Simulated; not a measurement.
**Be4InCu (F-43m): relaxations under a series of pressures from a Python script**

How does Be4InCu (F-43m) give way under pressure? The task is relaxations under a series of pressures, for Be4InCu (F-43m).

All numbers are computed with an electronic-structure code, driven from Python. Level of theory: DFT LDA, plane waves, PAW.

### 1 The system

The structure is cubic, space group F-43m (No. 216). Conventional cell: a = 6.384 Å, b = 6.384 Å, c = 6.384 Å, α = 90.00°, β = 90.00°, γ = 90.00°. Be (site symmetry 3m) has 6 Be at 2.23 to 2.28 Å as nearest neighbours. In (site symmetry -43m) has 12 Be at 2.65 Å and 4 Cu at 2.76 Å as nearest neighbours. Around Cu (site symmetry -43m) lie 12 Be at 2.64 Å and 4 In at 2.76 Å.

No structure file is read: the coordinates are typed or built in the script.

### 2 The script

The input, compress_be4incu.py:

```python
"""Volume and enthalpy of Be4InCu against pressure."""

import argparse

import dft
import numpy as np
import pandas as pd

parser = argparse.ArgumentParser(description="Volume and enthalpy of Be4InCu against pressure.")
parser.add_argument("--cutoff", type=float, default=380.0, help="plane-wave cutoff (eV)")
parser.add_argument("--functional", default="LDA", help="exchange-correlation functional")
parser.add_argument("--filling", required=True, help="how the bands are filled")
parser.add_argument("--sigma", type=float, required=True, help="smearing width (eV)")
parser.add_argument("--tolerance", type=float, default=1e-05, help="SCF tolerance (eV)")
parser.add_argument("--extra-bands", type=int, required=True, help="empty bands")
parser.add_argument("--k-spacing", type=float, default=0.38, help="k-point sampling")
args = parser.parse_args()

def edges_and_angles(cell):
    cell = np.asarray(cell)
    a, b, c = np.linalg.norm(cell, axis=1)
    cosines = cell[1] @ cell[2] / (b * c), cell[0] @ cell[2] / (a * c), cell[0] @ cell[1] / (a * b)
    return (a, b, c, *np.degrees(np.arccos(cosines)))


def main() -> None:
    be4incu = (
        dft.Lattice.from_parameters(4.514226, 4.514226, 4.514226, alpha=60.0, beta=60.0, gamma=60.0)
        .atom("Be", [0.376301, 0.376301, 0.376301])
        .atom("Be", [0.871096, 0.376301, 0.376301])
        .atom("Be", [0.376301, 0.376301, 0.871096])
        .atom("Be", [0.376301, 0.871096, 0.376301])
        .atom("In", [0.0, 0.0, 0.0])
        .atom("Cu", [0.75, 0.75, 0.75])
    )

    job = (
        be4incu.calculation()
        .mixing("msr1")
        .basis(args.cutoff)
        .functional(args.functional)
        .occupations(args.filling, width=args.sigma)
        .scf(tolerance=args.tolerance, extra_bands=args.extra_bands)
        .pseudopotentials("paw")
        .kpoints(spacing=args.k_spacing)
    )

    # H = F + PV, with 1 GPa A^3 = 1/160.21766 eV
    rows = []
    for pressure in [-2, 0, 2, 5, 10]:
        res = job.relax(cell=True, pressure=pressure, force_tolerance=0.05).run(threads=1, pin="off")
        cell = res.lattice.cell_ang
        n_atoms = len(res.lattice.sites)
        volume = abs(np.linalg.det(cell)) / n_atoms
        enthalpy = res.report["free_energy_ev"] / n_atoms + pressure * volume / 160.21766
        rows.append((pressure, volume, enthalpy, *edges_and_angles(cell)))
        print(f"{pressure} GPa done: {volume:.4f} A^3/atom")

    table = pd.DataFrame(rows, columns=["P_GPa", "V_A3_atom", "H_eV_atom", "a", "b", "c", "alpha", "beta", "gamma"])
    print(table.round(4).to_string(index=False))
    p, v = np.array([row[0] for row in rows], float), np.array([row[1] for row in rows])
    print("mean bulk modulus between rows (GPa):", np.round(-np.diff(p) / np.diff(np.log(v)), 1))


if __name__ == "__main__":
    main()
```

### 3 Running it

The run is started by

```sh
$ python compress_be4incu.py --filling Fermi-Dirac --sigma 0.3 --extra-bands 6
```

The program printed:

```text
DeckWarning: the atoms were moved onto the symmetric positions of the space group found under crystal.symmetry.tolerance 1.0e-5 (fractional; no operation is sought that the atoms, as they stand in a round, miss by more than twice it, and no atom is moved by as much as it), and the run uses the moved positions. Before a round's move an operation carried an atom to 3.01e-6 Å from where it should land, the largest such distance. Atom 0 (counting from 0) moved farthest, by 2.76e-6 Å; the longest move in fractions of the cell, of whichever atom, is 0.04 of the tolerance, in 1 round. To run the atoms as typed, lower crystal.symmetry.tolerance until the operations that they miss are no longer [...]
DeckWarning: basis.ecutwfc = 380 eV is below the records' recommended 420 eV, and the density's cutoff is lower with it unless basis.ecutrho_ratio is high enough to keep the records' density cutoff: compare with a run at a higher cutoff
DeckWarning: scf.convergence.dr2_threshold = 1e-5 eV is looser than this run's default, which is 1e-7 eV or tighter. The error in the forces grows as the threshold's square root, so leave the key out unless less accurate forces are enough
DeckWarning: relax.cell: scf.convergence.dr2_threshold = 1e-5 eV is looser than the 6e-10 eV advised for a relaxation that steers and ends on the stress (1e-10 eV for each atom of the cell: 6). What an SCF threshold leaves in a stress goes as its square root, and in the free energy as the threshold itself, and one threshold admits the most on a small cell: of the crystals measured, under no hybrid functional and no lock of the moments, on runs that ended without the residual-converged pass, on stresses that held no estimate of that error, the worst erred by over 100 MPa in a component at 1e-7 eV an atom and by under 5 at 1e-10. Set scf.convergence.dr2_threshold to 6e-10 eV or tighter. The [...]
-2 GPa done: 10.4694 A^3/atom
0 GPa done: 10.2946 A^3/atom
2 GPa done: 10.1366 A^3/atom
5 GPa done: 9.9226 A^3/atom
10 GPa done: 9.6092 A^3/atom
 P_GPa  V_A3_atom  H_eV_atom      a      b      c  alpha  beta  gamma
    -2    10.4694 -2060.9832 4.4620 4.4620 4.4620   60.0  60.0   60.0
     0    10.2946 -2060.8537 4.4370 4.4370 4.4370   60.0  60.0   60.0
     2    10.1366 -2060.7262 4.4142 4.4142 4.4142   60.0  60.0   60.0
     5     9.9226 -2060.5384 4.3829 4.3829 4.3829   60.0  60.0   60.0
    10     9.6092 -2060.2338 4.3363 4.3363 4.3363   60.0  60.0   60.0
mean bulk modulus between rows (GPa): [118.8 129.3 140.6 155.8]
```

(Warnings from the package without file and line, shortened.)

Run time: 24 s. Hardware: 1 thread of Intel Xeon 6975P-C (Granite Rapids), shared host; peak memory 0.48 GiB.

### 4 What each run gave

The 5 runs, in the order started:

| run | pressure asked (GPa) | energy from run 2 (meV/atom) | final volume (Å³/atom) | pressure (GPa) | SCF cycles in all | CPU time (s) |
| --- | --- | --- | --- | --- | --- | --- |
| 1 | -2 | 1.15 | 10.47 | -2.05 | 20 | 3.2 |
| 2 | 0 | 0.00 | 10.29 | 0.00 | 27 | 4.6 |
| 3 | 2 | 0.98 | 10.14 | 2.01 | 27 | 4.4 |
| 4 | 5 | 5.64 | 9.92 | 5.00 | 33 | 5.5 |
| 5 | 10 | 20.17 | 9.61 | 10.00 | 35 | 5.3 |

Energies are free energies F = E - TS of the smeared occupations. 

### 5 Path of the relaxation of run 1

The steps of the relaxation:

```csv
step,E - E(step 1) (eV/cell),largest force component (eV/Å),pressure (GPa),volume (Å³)
1,0.0000,0.0436,-5.84,65.05
2,-0.0560,0.0333,-2.23,62.94
3,-0.0580,0.0077,-1.98,62.82
4,-0.0561,0.0072,-2.05,62.82
```

Step 1 is the start. Step 4 repeats the geometry before it on a plane-wave basis chosen anew for that cell, so its energy need not be comparable with the rows above. The cutoff lies under the recommended one, as the log warns, so the cell and pressures carry a basis error.

Lengths and angles in the start's conventional setting:

«Before» is this run's own start.

|  | before | after | change |
| --- | --- | --- | --- |
| a (Å) | 6.384 | 6.310 | -1.2 % |
| b (Å) | 6.384 | 6.310 | -1.2 % |
| c (Å) | 6.384 | 6.310 | -1.2 % |
| volume (Å³/atom) | 10.84 | 10.47 | -3.4 % |
| shortest distance (Å) | 2.234 | 2.204 | -1.3 % |
| space group (0.01 Å) | F-43m | F-43m | same |

Forces and stress were held to the start's 24 operations: a distortion of lower symmetry was not tested.

Under a set pressure the enthalpy E + pV is minimised, so E itself may rise.

### 6 Path of the relaxation of run 5

Step by step:

```csv
step,E - E(step 1) (eV/cell),largest force component (eV/Å),pressure (GPa),volume (Å³)
1,0.0000,0.0436,-5.84,65.05
2,0.1274,0.1034,13.19,56.64
3,0.0392,0.0123,9.45,57.89
4,0.0501,0.0046,9.96,57.71
5,0.0545,0.0044,9.84,57.71
6,0.0579,0.0005,9.99,57.66
7,0.0581,0.0003,10.00,57.66
```

Step 1 is the start. Steps 5, 7 each repeat the geometry before them on a plane-wave basis chosen anew, so the energy can jump there without any move. The cutoff lies under the recommended one, as the log warns, so the cell and pressures carry a basis error.

Lengths and angles in the start's conventional setting:

«Before» is this run's own start.

|  | before | after | change |
| --- | --- | --- | --- |
| a (Å) | 6.384 | 6.132 | -3.9 % |
| b (Å) | 6.384 | 6.132 | -3.9 % |
| c (Å) | 6.384 | 6.132 | -3.9 % |
| volume (Å³/atom) | 10.84 | 9.61 | -11.4 % |
| shortest distance (Å) | 2.234 | 2.142 | -4.1 % |
| space group (0.01 Å) | F-43m | F-43m | same |

Forces and stress were held to the start's 24 operations: a distortion of lower symmetry was not tested.

Under a set pressure the enthalpy E + pV is minimised, so E itself may rise.

### 7 Results

| quantity | value |
| --- | --- |
| runs compared | 5 |
| range of energy | 20.17 meV/atom |

In words: Runs 1, 2, 3, 4, 5: each has a cutoff under the recommended one, so what rests on them isn't a property of the system. The volume falls from 10.47 Å³ an atom at -2 GPa to 9.61 at 10 GPa, by 8.2 %. Between -2 and 0 GPa, -V dP/dV is about 119 GPa, a mean over that step. Reading the output:
- The cutoff lies under the one recommended for these potentials.
- Under the recommended cutoff a pressure can be off by several GPa, even in sign.
- At a fixed pressure a relaxation lowers the enthalpy F + PV, while F alone can rise.
- The mesh is modest for a metal, so energies can be off by several to tens of meV an atom and pressures by half a GPa or more; differences at equal mesh fare better.
- A Fermi-Dirac width this large means warm electrons, whose thermal share enters the free energy.
- Edges and angles that the script prints are those of the cell as typed, here a primitive one.
- The structure comes from a database of computed cells and needn't be a stable or known phase.
- Symmetry holds the cell in this phase, so another phase that may be stable under pressure is not reached.
